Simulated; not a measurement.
# ZrB2 (P6/mmm): scan of the energy under strain, by script

What does a strain cost in ZrB2 (P6/mmm)? Aim: a scan of the energy under strain, for ZrB2 (P6/mmm), run from a script.

Program: an electronic-structure code through its Python package. Level of theory: DFT PBE, plane waves, PAW. These are calculated values, not measurements.

### 1 Starting point

The structure is hexagonal, space group P6/mmm (No. 191). Conventional cell: a = 3.170 Å, b = 3.170 Å, c = 3.533 Å, α = 90.00°, β = 90.00°, γ = 120.00°. Zr (site symmetry 6/mmm) is surrounded by 12 B at 2.54 Å. Around B (site symmetry -6m2) lie 3 B at 1.83 Å and 6 Zr at 2.54 Å.

The script holds or builds the structure itself.

### 2 The code

strain_zrb2.py reads:

```python
'''Energy of ZrB2 under uniaxial strain, ions carried with the cell.'''

import dft
import numpy as np

vectors0 = np.array([
    [3.17, 0.0, 0.0],
    [-1.585, 2.745301, 0.0],
    [0.0, 0.0, 3.533],
])
sites = [
    ('Zr', (0.0, 0.0, 0.0)),
    ('B', (1 / 3, 2 / 3, 0.5)),
    ('B', (2 / 3, 1 / 3, 0.5)),
]


def on_lattice(cell):
    crystal = dft.Crystal(lattice=dft.Lattice.of(cell))
    for symbol, position in sites:
        crystal = crystal.atom(symbol, position)
    return crystal


def main() -> None:
    # clamped ions: the fractional positions stay as typed
    values = np.linspace(-0.01, 0.01, 7)
    energies = []
    for d in values:
        strain = np.diag([0, 0, d])
        cell = vectors0 @ (np.eye(3) + strain)
        job = (
            on_lattice(cell).calculation()
            .functional('pbe')
            .basis(450)
            .occupations('cold', width=100 * dft.meV)
            .scf(tolerance=1e-09)
            .kpoints(13, 13, 10)
            .stress()
        )
        data = job.run().report
        energies.append(data['free_energy_ev'] / len(sites))
        s = data['stress_gpa']
        print(f'd = {d:+.4f}  stress xx yy zz xy (GPa, compression positive): {s[0][0]:8.3f} {s[1][1]:8.3f} {s[2][2]:8.3f} {s[0][1]:8.3f}')
    energies = np.array(energies)

    for value, e in zip(values, energies):
        print(f'strain {value:7.3f}   E - Emin = {1000 * (e - energies.min()):9.3f} meV/atom')
    np.savetxt('strain.csv', np.column_stack([values, energies]), fmt='%.6f', delimiter=',', header='strain,energy_eV_per_atom')
    curvature = 2 * np.polyfit(values, energies, 3)[1]
    volume = abs(np.linalg.det(vectors0)) / len(sites)
    print(f'd2E/dd2 over the volume: {curvature / volume * 160.21766:.1f} GPa')


if __name__ == '__main__':
    main()
```

### 3 The input behind the calls

The package turns the script's settings into the engine's input (first run):

```yaml
crystal:
  lattice:
    - [3.17, 0.0, 0.0]
    - [-1.585, 2.745301, 0.0]
    - [0.0, 0.0, 3.49767]
  atoms:
    - { symbol: Zr, position: [0.0, 0.0, 0.0] }
    - { symbol: B, position: [0.3333333333333333, 0.6666666666666666, 0.5] }
    - { symbol: B, position: [0.6666666666666666, 0.3333333333333333, 0.5] }
basis:
  ecutwfc: 450.0
kpoints:
  mp_grid:
    grid: [13, 13, 10]
hamiltonian:
  xc: pbe
scf:
  convergence:
    dr2_threshold: 1.0e-09
  occupations:
    method: cold
    width: 0.1
output:
  stress: true
```

### 4 The run

Command:

```console
$ python strain_zrb2.py
```

The log of the run:

```text
DeckWarning: output.stress: scf.convergence.dr2_threshold = 1e-9 eV is looser than the 3e-10 eV advised for a printed stress (1e-10 eV for each atom of the cell: 3). What an SCF threshold leaves in a stress goes as its square root, and in the free energy as the threshold itself, and one threshold admits the most on a small cell: of the crystals measured, under no hybrid functional and no lock of [...]
d = -0.0100  stress xx yy zz xy (GPa, compression positive):    1.740    1.740    5.833    0.000
d = -0.0067  stress xx yy zz xy (GPa, compression positive):    1.304    1.304    4.303   -0.000
d = -0.0033  stress xx yy zz xy (GPa, compression positive):    0.880    0.880    2.797   -0.000
d = +0.0000  stress xx yy zz xy (GPa, compression positive):    0.466    0.466    1.318    0.000
d = +0.0033  stress xx yy zz xy (GPa, compression positive):    0.061    0.061   -0.134    0.000
d = +0.0067  stress xx yy zz xy (GPa, compression positive):   -0.335   -0.335   -1.557    0.000
d = +0.0100  stress xx yy zz xy (GPa, compression positive):   -0.722   -0.722   -2.953    0.000
strain  -0.010   E - Emin =     2.398 meV/atom
strain  -0.007   E - Emin =     1.317 meV/atom
strain  -0.003   E - Emin =     0.560 meV/atom
strain   0.000   E - Emin =     0.124 meV/atom
strain   0.003   E - Emin =     0.000 meV/atom
strain   0.007   E - Emin =     0.178 meV/atom
strain   0.010   E - Emin =     0.658 meV/atom
d2E/dd2 over the volume: 439.0 GPa
```

(Warnings from the package without file and line, shortened.)

Wall time 25 s (1 thread of Arm Neoverse V1, shared host); peak memory 0.41 GiB.

It wrote strain.csv:

```csv
# strain,energy_eV_per_atom
-0.010000,-1499.572360
-0.006667,-1499.573441
-0.003333,-1499.574198
0.000000,-1499.574635
0.003333,-1499.574758
0.006667,-1499.574580
0.010000,-1499.574101
```

### 5 Inputs of later runs

The engine's inputs for some of the other runs:

Run 2, against run 1:

```diff
@@ -5 +5 @@
-    - [0.0, 0.0, 3.49767]
+    - [0.0, 0.0, 3.5094466666666664]
```

Run 3, against run 1:

```diff
@@ -5 +5 @@
-    - [0.0, 0.0, 3.49767]
+    - [0.0, 0.0, 3.5212233333333334]
```

Run 5, against run 1:

```diff
@@ -5 +5 @@
-    - [0.0, 0.0, 3.49767]
+    - [0.0, 0.0, 3.544776666666667]
```

### 6 What each run gave

One row for each of the 7 runs:

```
run  strain  energy from run 5 (meV/atom)  pressure (GPa)  SCF cycles  CPU time (s)
  1  -0.010                          2.40            3.10           7           3.3
  2  -0.007                          1.32            2.30           8           3.4
  3  -0.003                          0.56            1.52           8           3.4
  4   0.000                          0.12            0.75           8           3.4
  5   0.003                          0.00            0.00           8           3.4
  6   0.007                          0.18           -0.74           8           3.5
  7   0.010                          0.66           -1.47           8           3.5
```

Energies are free energies F = E - TS of the smeared occupations. 

### 7 What came out

| quantity | value |
| --- | --- |
| curvature under the strain | 439.0 GPa |
| runs compared | 7 |
| range of energy | 2.40 meV/atom |
| lowest point, strain | 0.003 |

What this shows: Against the unstrained cell the energy per atom changes by +2.27 meV at one end of the scan and +0.53 meV at the other, and its second derivative over the volume is 439.0 GPa. What to keep in mind:
- No spin polarisation was allowed.
- The curvature belongs to this strain pattern and to the cell's stress; it equals a single elastic constant only for simple patterns.
- In a metal a curvature from energy changes of a few meV or less hangs on mesh and smearing, in size and even in sign.
- The ions keep their fractional positions (clamped ions).
